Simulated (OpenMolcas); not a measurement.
# MN15/def2-SVPD run of CSeO (carbonyl selenide)

We compute the energy of CSeO (carbonyl selenide). 

The results are computed with OpenMolcas 26.06.

8 further runs of the same task are left out: 8 set aside as unsound or not needed.

## 1. Starting point

The species is CSeO (3 atoms), meant as a singlet with charge 0. As SMILES, `O=C=[Se]`. The coordinates come from a PBE0-D4/def2-TZVP relaxation.

Bond lengths: O1–C2 1.149 Å, C2–Se3 1.707 Å. Angles: O1–C2–Se3 180.0°.

## 2. The energy at MN15/def2-SVPD

The input, job.inp:

```
&GATEWAY
  BASLIB
  $CurrDir
  COORD
  3
  bohr
  O     -1.54949983     1.88012632    -0.65482790
  C     -0.21565555     0.26168927    -0.09114149
  Se     1.76517428    -2.14179669     0.74596939
  BASIS
  def2-SVPD
  GROUP
  NoSym

&SEWARD

&SCF
  KSDFT
  2
  1.0 HYB_MGGA_X_MN15
  1.0 MGGA_C_MN15
  THRESHOLDS
  1e-07 0.0001 0.0001 0.001
  PRORBITALS
  0
```

The basis set def2-SVPD is read from a file made from the Basis Set Exchange's data (not shown).

The run is started by

```sh
$ export MOLCAS_MEM=1860
$ pymolcas job.inp > job.log
```

Q: Predict the results. Wanted: total energy; dipole moment; HOMO energy; LUMO energy; HOMO–LUMO gap.

**Answer.** As computed:

Level: MN15/def2-SVPD.

```
     quantity           value
 total energy  -2514.69249 Eh
dipole moment          0.70 D
  HOMO energy        -8.71 eV
  LUMO energy        -0.52 eV
HOMO–LUMO gap         8.19 eV
```

What this shows: Mulliken charges run from -0.25 on O1 to +0.50 on C2; in a basis this large or diffuse they mean little. Experiment gives 0.75 D for the dipole moment (NIST CCCBDB), so the computed value is 0.05 D (6 %) too low.

**Sources of the measured values.**

NIST CCCBDB quotes, for the gas: dipole moment 0.75 D.

The OpenMolcas run behind this (3 atoms in its input) took 7.2 s of wall time on one thread of Arm Neoverse V2. The host was shared, so the time is rough.
